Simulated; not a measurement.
# TiO: interstitial Si

What does interstitial Si do to the electrons of TiO (P-62m host)? The defect is relaxed in a supercell and its densities are compared with the perfect crystal's.

Computed with an electronic-structure code (DFT PBE, scalar-relativistic, plane waves, PAW, unless a step's input says otherwise).

### 1 The starting structure

Symmetry: P-62m, No. 189, hexagonal system. The conventional cell has a = 4.989 Å, b = 4.989 Å, c = 2.873 Å, α = 90.00°, β = 90.00°, γ = 120.00°. Ti (site symmetry -6) has 6 O at 2.10 Å in its first shell of neighbours. Around Ti (site symmetry -62m) lie 3 O at 1.97 Å. O (site symmetry m2m) is surrounded by 5 Ti at 1.97 to 2.10 Å.

Structure file:

```cif
data_structure
_symmetry_space_group_name_H-M 'P-62m'
_symmetry_Int_Tables_number 189
_cell_length_a 4.9891
_cell_length_b 4.9891
_cell_length_c 2.8733
_cell_angle_alpha 90.000
_cell_angle_beta 90.000
_cell_angle_gamma 120.000
_cell_volume 61.94
loop_
_atom_site_label
_atom_site_type_symbol
_atom_site_symmetry_multiplicity
_atom_site_Wyckoff_symbol
_atom_site_fract_x
_atom_site_fract_y
_atom_site_fract_z
_atom_site_occupancy
Ti1 Ti 2 d 0.33333 0.66667 0.50000 1
Ti2 Ti 1 a 0.00000 0.00000 0.00000 1
O1 O 3 f 0.00000 0.60556 0.00000 1
```

The runs take a perfect supercell of 54 atoms; the defect goes to fractional position (0.833, 0.417, 0.167).

### 2 The perfect supercell

Contents of input.yaml:

```yaml
crystal:
  lattice:
    - [7.483632, 4.320677, 0.0]
    - [-7.483632, 4.320677, 0.0]
    - [0.0, 0.0, 8.61994]
  atoms:
    - { symbol: Ti, position: [0.0, 0.333333, 0.166667] }
    - { symbol: Ti, position: [0.0, 0.333333, 0.5] }
    - { symbol: Ti, position: [0.0, 0.333333, 0.833333] }
    - { symbol: Ti, position: [0.333333, 0.0, 0.166667] }
    - { symbol: Ti, position: [0.333333, 0.0, 0.5] }
    - { symbol: Ti, position: [0.333333, 0.0, 0.833333] }
    - { symbol: Ti, position: [0.666667, 0.666667, 0.166667] }
    - { symbol: Ti, position: [0.666667, 0.666667, 0.5] }
    - { symbol: Ti, position: [0.666667, 0.666667, 0.833333] }
    - { symbol: Ti, position: [0.0, 0.666667, 0.166667] }
    - { symbol: Ti, position: [0.0, 0.666667, 0.5] }
    - { symbol: Ti, position: [0.0, 0.666667, 0.833333] }
    - { symbol: Ti, position: [0.333333, 0.333333, 0.166667] }
    - { symbol: Ti, position: [0.333333, 0.333333, 0.5] }
    - { symbol: Ti, position: [0.333333, 0.333333, 0.833333] }
    - { symbol: Ti, position: [0.666667, 0.0, 0.166667] }
    - { symbol: Ti, position: [0.666667, 0.0, 0.5] }
    - { symbol: Ti, position: [0.666667, 0.0, 0.833333] }
    - { symbol: Ti, position: [0.0, 0.0, 0.0] }
    - { symbol: Ti, position: [0.0, 0.0, 0.333333] }
    - { symbol: Ti, position: [0.0, 0.0, 0.666667] }
    - { symbol: Ti, position: [0.333333, 0.666667, 0.0] }
    - { symbol: Ti, position: [0.333333, 0.666667, 0.333333] }
    - { symbol: Ti, position: [0.333333, 0.666667, 0.666667] }
    - { symbol: Ti, position: [0.666667, 0.333333, 0.0] }
    - { symbol: Ti, position: [0.666667, 0.333333, 0.333333] }
    - { symbol: Ti, position: [0.666667, 0.333333, 0.666667] }
    - { symbol: O, position: [0.070373, 0.535186, 0.0] }
    - { symbol: O, position: [0.070373, 0.535186, 0.333333] }
    - { symbol: O, position: [0.070373, 0.535186, 0.666667] }
    - { symbol: O, position: [0.403706, 0.201853, 0.0] }
    - { symbol: O, position: [0.403706, 0.201853, 0.333333] }
    - { symbol: O, position: [0.403706, 0.201853, 0.666667] }
    - { symbol: O, position: [0.737039, 0.86852, 0.0] }
    - { symbol: O, position: [0.737039, 0.86852, 0.333333] }
    - { symbol: O, position: [0.737039, 0.86852, 0.666667] }
    - { symbol: O, position: [0.13148, 0.86852, 0.0] }
    - { symbol: O, position: [0.13148, 0.86852, 0.333333] }
    - { symbol: O, position: [0.13148, 0.86852, 0.666667] }
    - { symbol: O, position: [0.464814, 0.535186, 0.0] }
    - { symbol: O, position: [0.464814, 0.535186, 0.333333] }
    - { symbol: O, position: [0.464814, 0.535186, 0.666667] }
    - { symbol: O, position: [0.798147, 0.201853, 0.0] }
    - { symbol: O, position: [0.798147, 0.201853, 0.333333] }
    - { symbol: O, position: [0.798147, 0.201853, 0.666667] }
    - { symbol: O, position: [0.13148, 0.262961, 0.0] }
    - { symbol: O, position: [0.13148, 0.262961, 0.333333] }
    - { symbol: O, position: [0.13148, 0.262961, 0.666667] }
    - { symbol: O, position: [0.464814, 0.929627, 0.0] }
    - { symbol: O, position: [0.464814, 0.929627, 0.333333] }
    - { symbol: O, position: [0.464814, 0.929627, 0.666667] }
    - { symbol: O, position: [0.798147, 0.596294, 0.0] }
    - { symbol: O, position: [0.798147, 0.596294, 0.333333] }
    - { symbol: O, position: [0.798147, 0.596294, 0.666667] }
basis:
  ecutwfc: 420
  fft_grid_basis: typed
kpoints:
  mp_grid: { grid: [3, 3, 2] }
hamiltonian:
  xc: pbe
  pseudopotentials: { kind: paw }
scf:
  occupations: { method: gaussian, width: 0.05 }
output:
  forces: true
  stress: false
  eigenvalues: true
  bader: false
  write_density: true
  volumetric_format: npy
```

Launch:

```sh
$ dft run input.yaml --threads 8 --pin off --max-ram 16384MiB --backend cpu --events-out ev --progress --plain --runs-dir out
```

Log, cut to the lines that bear on the results:

```text
Warning: the atoms were moved onto the symmetric positions of the space group found under crystal.symmetry.tolerance 1.0e-5 (fractional; no operation is sought that the atoms, as they stand in a round, miss by more than twice it, and no atom is moved by as much as it), and the run uses [...]
Warning: RAYON_NUM_THREADS=8 ignored (pool sized by the plan → 8); use --threads N
[...]
Pseudopotentials: kind: paw
Pseudopotential: Ti, paw, valence charge 12, recommended cutoff 420 eV (normal), Ti.paw
Pseudopotential: O, paw, valence charge 6, recommended cutoff 420 eV (normal), O.paw
Functional definition: PBE
[...]
Crystal: 54 atoms, lattice volume = 557.440 Å³
Basis set: ecut = 420 eV, 10907 PW (Γ), exchange–correlation on 120×120×120 points (8 copies of the dense FFT grid, shifted against one another)
[...]
SCF iter   8: F=-82883.236883 eV  HF=-82883.236883 eV  |F-HF|=2.04e-10  |Δ(HF+E_count)|=   3.91e-9  Δρ=9.72e-7  dr2=3.88e-9  ethr=2.06e-11  ⟨swp⟩=3.8  Hψ=4659  notcnv=0
[...]
SCF converged after 8 iterations
Free energy (F): -82883.236883 eV
[...]
E sigma→0 (E₀):  -82883.227965 eV
Entropy (-TS):   -0.017836 eV (-0.330 meV/atom)
Fermi energy:    16.112045 eV
[...]
--- Forces (eV/Å), atoms counted from 1 ---
  atom   1  Ti     0.00000000    -0.00000000     0.00000000
  atom   2  Ti     0.00000000    -0.00000000     0.00000000
  atom   3  Ti     0.00000000    -0.00000000     0.00000000
  atom   4  Ti     0.00000000     0.00000000     0.00000000
  atom   5  Ti     0.00000000     0.00000000     0.00000000
  atom   6  Ti     0.00000000     0.00000000     0.00000000
  atom   7  Ti     0.00000000    -0.00000000     0.00000000
  atom   8  Ti     0.00000000     0.00000000     0.00000000
[...]
--- Band table (eV; the first three rows and the last of 6) ---
[...]
```

It took 18 s on 8 threads of Intel Xeon Platinum 8488C (Sapphire Rapids), shared host; peak memory 4.2 GiB.

### 3 Relaxing the defect cell

Atoms within 3.2 Å of the site are nudged at random by about 0.03 Å, and the nearest get small starting moments, so that symmetry and spin can break.

Edit input.yaml of step 2 so:

```diff
@@ -6,3 +6,3 @@
   atoms:
-    - { symbol: Ti, position: [0.0, 0.333333, 0.166667] }
+    - { symbol: Ti, position: [-7.77161e-05, 0.3285646653, 0.1632911449], spin: 0.5 }
     - { symbol: Ti, position: [0.0, 0.333333, 0.5] }
@@ -12,6 +12,6 @@
     - { symbol: Ti, position: [0.333333, 0.0, 0.833333] }
-    - { symbol: Ti, position: [0.666667, 0.666667, 0.166667] }
+    - { symbol: Ti, position: [0.6663533387, 0.6629531725, 0.1661368941] }
     - { symbol: Ti, position: [0.666667, 0.666667, 0.5] }
     - { symbol: Ti, position: [0.666667, 0.666667, 0.833333] }
-    - { symbol: Ti, position: [0.0, 0.666667, 0.166667] }
+    - { symbol: Ti, position: [-0.0018938873, 0.6659914529, 0.1701842828], spin: 0.5 }
     - { symbol: Ti, position: [0.0, 0.666667, 0.5] }
@@ -21,3 +21,3 @@
     - { symbol: Ti, position: [0.333333, 0.333333, 0.833333] }
-    - { symbol: Ti, position: [0.666667, 0.0, 0.166667] }
+    - { symbol: Ti, position: [0.6654883719, -0.0046477417, 0.1651002658] }
     - { symbol: Ti, position: [0.666667, 0.0, 0.5] }
@@ -30,7 +30,7 @@
     - { symbol: Ti, position: [0.333333, 0.666667, 0.666667] }
-    - { symbol: Ti, position: [0.666667, 0.333333, 0.0] }
-    - { symbol: Ti, position: [0.666667, 0.333333, 0.333333] }
+    - { symbol: Ti, position: [0.6686274156, 0.3310720502, 0.0039248089], spin: 0.5 }
+    - { symbol: Ti, position: [0.6653147395, 0.3351033635, 0.3330340772], spin: 0.5 }
     - { symbol: Ti, position: [0.666667, 0.333333, 0.666667] }
-    - { symbol: O, position: [0.070373, 0.535186, 0.0] }
-    - { symbol: O, position: [0.070373, 0.535186, 0.333333] }
+    - { symbol: O, position: [0.0667501734, 0.527715361, 0.0038238664] }
+    - { symbol: O, position: [0.0715582118, 0.5395749519, 0.3404758113] }
     - { symbol: O, position: [0.070373, 0.535186, 0.666667] }
@@ -48,4 +48,4 @@
     - { symbol: O, position: [0.464814, 0.535186, 0.666667] }
-    - { symbol: O, position: [0.798147, 0.201853, 0.0] }
-    - { symbol: O, position: [0.798147, 0.201853, 0.333333] }
+    - { symbol: O, position: [0.7918571174, 0.1980503853, 0.0011616384] }
+    - { symbol: O, position: [0.7955528639, 0.203085696, 0.3304720329] }
     - { symbol: O, position: [0.798147, 0.201853, 0.666667] }
@@ -57,5 +57,8 @@
     - { symbol: O, position: [0.464814, 0.929627, 0.666667] }
-    - { symbol: O, position: [0.798147, 0.596294, 0.0] }
-    - { symbol: O, position: [0.798147, 0.596294, 0.333333] }
+    - { symbol: O, position: [0.8040477502, 0.5951321894, -0.0014813007] }
+    - { symbol: O, position: [0.8081751481, 0.6067165152, 0.332591903] }
     - { symbol: O, position: [0.798147, 0.596294, 0.666667] }
+    - { symbol: Si, position: [0.8378163148, 0.4220299286, 0.1662009074], spin: 0.5 }
+magnetization:
+  spin_polarized: true
 basis:
@@ -73,5 +76,10 @@
   stress: false
-  eigenvalues: true
+  eigenvalues: false
   bader: false
-  write_density: true
+  write_density: false
   volumetric_format: npy
+  populations: true
+relax:
+  adjacent_minimum: "off"
+  max_steps: 30
+  f_tol: 0.05
```

Launch:

```sh
$ dft run input.yaml --threads 8 --pin off --max-ram 16384MiB --backend cpu --events-out ev --progress --plain --runs-dir out
```

Log:

```text
settings of this run that can trade accuracy for cost: output.eigenvalues: false. Do not mix this run's numbers with those of runs without the same settings; the input reference describes each key
Warning: RAYON_NUM_THREADS=8 ignored (pool sized by the plan → 8); use --threads N
Engine: dft, x86_64-unknown-linux-gnu
Pseudopotentials: kind: paw
Pseudopotential: Ti, paw, valence charge 12, recommended cutoff 420 eV (normal), Ti.paw
Pseudopotential: O, paw, valence charge 6, recommended cutoff 420 eV (normal), O.paw
Pseudopotential: Si, paw, valence charge 4, recommended cutoff 420 eV (normal), Si.paw
Functional definition: PBE
  parameter kappa = 0.804
  parameter beta = 0.06672455060314922
  exchange = pbe_x(kappa = kappa, mu = beta*pi^2/3)
  correlation = pbe_c(beta = beta)
Crystal: 55 atoms, lattice volume = 557.440 Å³
Basis set: ecut = 420 eV, 10907 PW (Γ), exchange–correlation on 120×120×120 points (8 copies of the dense FFT grid, shifted against one another)
Bands: 302, of which v1, the nominal top of the filled ones, is band 245 counted from 1 (244 counted from 0)
Symmetry: 1 space group operations
Space group: P1 (ITA 1), of the structure as read, at distance tolerance 8.2e-5 Å
Magnetic group: BNS 1.1 (UNI 1), of the structure as read, at distance tolerance 8.2e-5 Å
k-points: 10 of 18 (time reversal used)
Non-local potential: Ti, projectors of the file, l = 0: 3, l = 1: 2, l = 2: 3, l = 3: 1
Non-local potential: O, projectors of the file, l = 0: 2, l = 1: 2, l = 2: 1
Non-local potential: Si, projectors of the file, l = 0: 2, l = 1: 2, l = 2: 2
PAW form: soft (Blöchl's): semilocal exchange-correlation on the pseudo side does not see the compensation charge
PAW one-centre angular grid: Ti, 590 points (default); XC on 64 Gauss nodes
PAW one-centre angular grid: O, 110 points (default); XC on 64 Gauss nodes
PAW one-centre angular grid: Si, 110 points (default); XC on 64 Gauss nodes
Initial density: superposition of atomic densities (chi_scale 0.1, normalization cell, long waves kept (reshape's long-wave potential 0.10 eV rms))
Starting moments: Σ|m| = 2.5 μB on 5 of 55 sites
Initial wavefunctions: pseudopotential atomic-orbital guess
Functional: x = pbe(κ = 0.804, μ = 0.2195149727645171), c = pbe(β = 0.06672455060314922)
SCF iter   1: F=—  HF=-83498.499729 eV  |F-HF|=—  |Δ(HF+E_count)|=         —  Δρ=5.60e-2 (↑5.51e-2 ↓5.60e-2)  dr2=1.04e2  dr2_m=1.27e-1  M=1.358 μB ∫|m|=2.027 μB  β_m=0.30  ethr=3.10e-3  ⟨swp⟩=5.4  Hψ=20603  notcnv=0  defer=12
Mixer restart at iter 1: flushing history
preconditioner: auto → Kerker (q_TF=auto, 2.670 Å⁻¹)  [metal: Δε(μ)=0.004 eV  Ē_g=9.194 eV  σ=0.050 eV  W_gap=0.04  n_scr=198 (ndim 8)  ℏωp=26.0 eV  f_vac=0.000  D(μ)=12.81/eV (n_scr^D=70)]
spin=Collinear: Kerker preconditioning applied to the charge; magnetization (m = ρ↑ − ρ↓) channel mixes plain (no charge-response kernel on spin).
SCF iter   2: F=—  HF=-83495.280598 eV  |F-HF|=—  |Δ(HF+E_count)|=    3.22e0  Δρ=2.72e-2 (↑2.54e-2 ↓2.72e-2)  dr2=2.52e1  dr2_m=7.58e-2  M=1.056 μB ∫|m|=1.902 μB  β_m=0.33  ethr=3.10e-3  ⟨swp⟩=3.0  Hψ=11615  notcnv=0  defer=988
SCF iter   3: F=—  HF=-83499.454434 eV  |F-HF|=—  |Δ(HF+E_count)|=    4.17e0  Δρ=1.94e-2 (↑1.69e-2 ↓1.94e-2)  dr2=1.92e1  dr2_m=4.94e-2  M=0.965 μB ∫|m|=1.674 μB  β_m=0.62  ethr=3.10e-3  ⟨swp⟩=2.3  Hψ=7597  notcnv=0  defer=997
SCF iter   4: F=—  HF=-83502.680666 eV  |F-HF|=—  |Δ(HF+E_count)|=    3.23e0  Δρ=1.22e-2 (↑9.61e-3 ↓1.22e-2)  dr2=9.29e0  dr2_m=3.37e-2  M=0.612 μB ∫|m|=1.289 μB  β_m=0.81  ethr=3.10e-3  ⟨swp⟩=3.1  Hψ=8561  notcnv=0  defer=996
SCF iter   5: F=—  HF=-83500.972125 eV  |F-HF|=—  |Δ(HF+E_count)|=    1.71e0  Δρ=6.42e-3 (↑6.42e-3 ↓5.64e-3)  dr2=7.84e-1  dr2_m=5.19e-3  M=0.412 μB ∫|m|=0.674 μB  β_m=0.82  ethr=1.90e-3  ⟨swp⟩=3.3  Hψ=9464  notcnv=0  defer=982
SCF iter   6: F=—  HF=-83501.726834 eV  |F-HF|=—  |Δ(HF+E_count)|=   7.55e-1  Δρ=4.03e-3 (↑4.00e-3 ↓4.03e-3)  dr2=6.26e-1  dr2_m=2.33e-3  M=0.552 μB ∫|m|=0.662 μB  β_m=0.74  ethr=1.60e-4  ⟨swp⟩=3.1  Hψ=12134  notcnv=0  defer=997
[... 133 lines left out ...]
    - { symbol: O, position: [0.08190631368388729, 0.5420213095767004, 0.33639296666486357] }
    - { symbol: O, position: [0.073243752616166, 0.5341765922476351, 0.6668676141050066] }
    - { symbol: O, position: [0.3910110307339147, 0.19551759135968777, -0.005965903155730113] }
    - { symbol: O, position: [0.3910393976972256, 0.1955702440163801, 0.33960314617621307] }
    - { symbol: O, position: [0.39691066072770204, 0.19682796339227177, 0.6666618276848099] }
    - { symbol: O, position: [0.7393464210639675, 0.8685879872214783, -0.0008763440112444967] }
    - { symbol: O, position: [0.739331237446789, 0.8687292566028947, 0.334565643615517] }
    - { symbol: O, position: [0.7373752601870772, 0.8651309551142122, 0.666839713591875] }
    - { symbol: O, position: [0.13523287158118402, 0.87095637546457, -0.009905465035650634] }
    - { symbol: O, position: [0.13524522390493143, 0.8710121139264609, 0.34357952553481597] }
    - { symbol: O, position: [0.1293036064941514, 0.8654702821513164, 0.6667986550173205] }
    - { symbol: O, position: [0.467407543468331, 0.5349364463757375, 0.00027588359714216063] }
    - { symbol: O, position: [0.4673094789734179, 0.5349825622725041, 0.33346920987209283] }
    - { symbol: O, position: [0.4658095414650639, 0.5336987918544133, 0.666830353874763] }
    - { symbol: O, position: [0.8009974346261411, 0.19955219981873762, -0.005995511570687505] }
    - { symbol: O, position: [0.8010705593017331, 0.1998573178791238, 0.3393520750368352] }
    - { symbol: O, position: [0.8016656799639179, 0.1993950177556969, 0.6667749337530244] }
    - { symbol: O, position: [0.13243856636443596, 0.2648195027223838, 0.0016634786514594451] }
    - { symbol: O, position: [0.13244773464033818, 0.26488454141812146, 0.3318922534133053] }
    - { symbol: O, position: [0.13095955079262203, 0.2625407779998211, 0.6667577182183005] }
    - { symbol: O, position: [0.4686991775022653, 0.933794630497188, -0.001137713107102949] }
    - { symbol: O, position: [0.4687978073522743, 0.933867859951031, 0.3347644608776411] }
    - { symbol: O, position: [0.4660767145873925, 0.9274368149941241, 0.666845651041355] }
    - { symbol: O, position: [0.8009695075304288, 0.5933237267846332, -0.0010332577986530201] }
    - { symbol: O, position: [0.8010312785805944, 0.5933796433105625, 0.33465639129207525] }
    - { symbol: O, position: [0.7982609597958881, 0.5931688183403927, 0.6668956771033078] }
    - { symbol: Si, position: [0.7681663128252931, 0.4365123361293013, 0.16678095874151416] }
--- Löwdin populations: 55 sites ---
  site symbol       q [e]    m [muB]
     0     Ti     11.1556     0.0000
     1     Ti     11.1989     0.0000
     2     Ti     11.1992     0.0000
     3     Ti     11.2209     0.0000
     4     Ti     11.1980     0.0000
     5     Ti     11.1982     0.0000
     6     Ti     11.2181    -0.0000
     7     Ti     11.2094    -0.0000
     8     Ti     11.2090     0.0000
     9     Ti     11.3030    -0.0000
    10     Ti     11.1983     0.0000
    11     Ti     11.1983     0.0000
    12     Ti     11.1641     0.0000
    13     Ti     11.2079     0.0000
    14     Ti     11.2083     0.0000
    15     Ti     11.1788    -0.0000
    16     Ti     11.2107    -0.0000
    17     Ti     11.2104     0.0000
    18     Ti     11.3790     0.0000
    19     Ti     11.3791     0.0000
    20     Ti     11.3857     0.0000
    21     Ti     11.3655     0.0000
    22     Ti     11.3655     0.0000
    23     Ti     11.3790    -0.0000
    24     Ti     11.4689     0.0000
    25     Ti     11.4690     0.0000
    26     Ti     11.4488    -0.0000
    27      O      6.6403     0.0000
    28      O      6.6405    -0.0000
    29      O      6.6342    -0.0000
    30      O      6.6427    -0.0000
    31      O      6.6426    -0.0000
    32      O      6.6412     0.0000
    33      O      6.6283     0.0000
    34      O      6.6281     0.0000
    35      O      6.6355    -0.0000
    36      O      6.6176    -0.0000
    37      O      6.6177    -0.0000
    38      O      6.6244    -0.0000
    39      O      6.6452     0.0000
    40      O      6.6452    -0.0000
    41      O      6.6393     0.0000
    42      O      6.6477     0.0000
    43      O      6.6480     0.0000
    44      O      6.6417     0.0000
    45      O      6.6287    -0.0000
    46      O      6.6287    -0.0000
    47      O      6.6280    -0.0000
    48      O      6.6464    -0.0000
    49      O      6.6462    -0.0000
    50      O      6.6384     0.0000
    51      O      6.6551    -0.0000
    52      O      6.6550    -0.0000
    53      O      6.6435     0.0000
    54     Si      3.7332    -0.0000
  spilling = 0.005528 (of n_electrons = 490.000000)
settings of this run that can trade accuracy for cost: output.eigenvalues: false. Do not mix this run's numbers with those of runs without the same settings; the input reference describes each key
```

Run time: 16 min. Hardware: 8 threads of Intel Xeon Platinum 8488C (Sapphire Rapids), shared host; peak memory 7 GiB.

| step | energy from step 1 (eV) | largest force component (eV/Å) |
| --- | --- | --- |
| 1 | 0.000 | 13.138 |
| 2 | -5.736 | 6.680 |
| 3 | -8.131 | 1.074 |
| 4 | -8.221 | 0.741 |
| 5 | -8.670 | 0.371 |
| 6 | -8.751 | 0.387 |
| 7 | -8.784 | 0.205 |
| 8 | -8.796 | 0.204 |
| 9 | -8.810 | 0.064 |
| 10 | -8.814 | 0.023 |

(Part 1 of 3 ends here.)
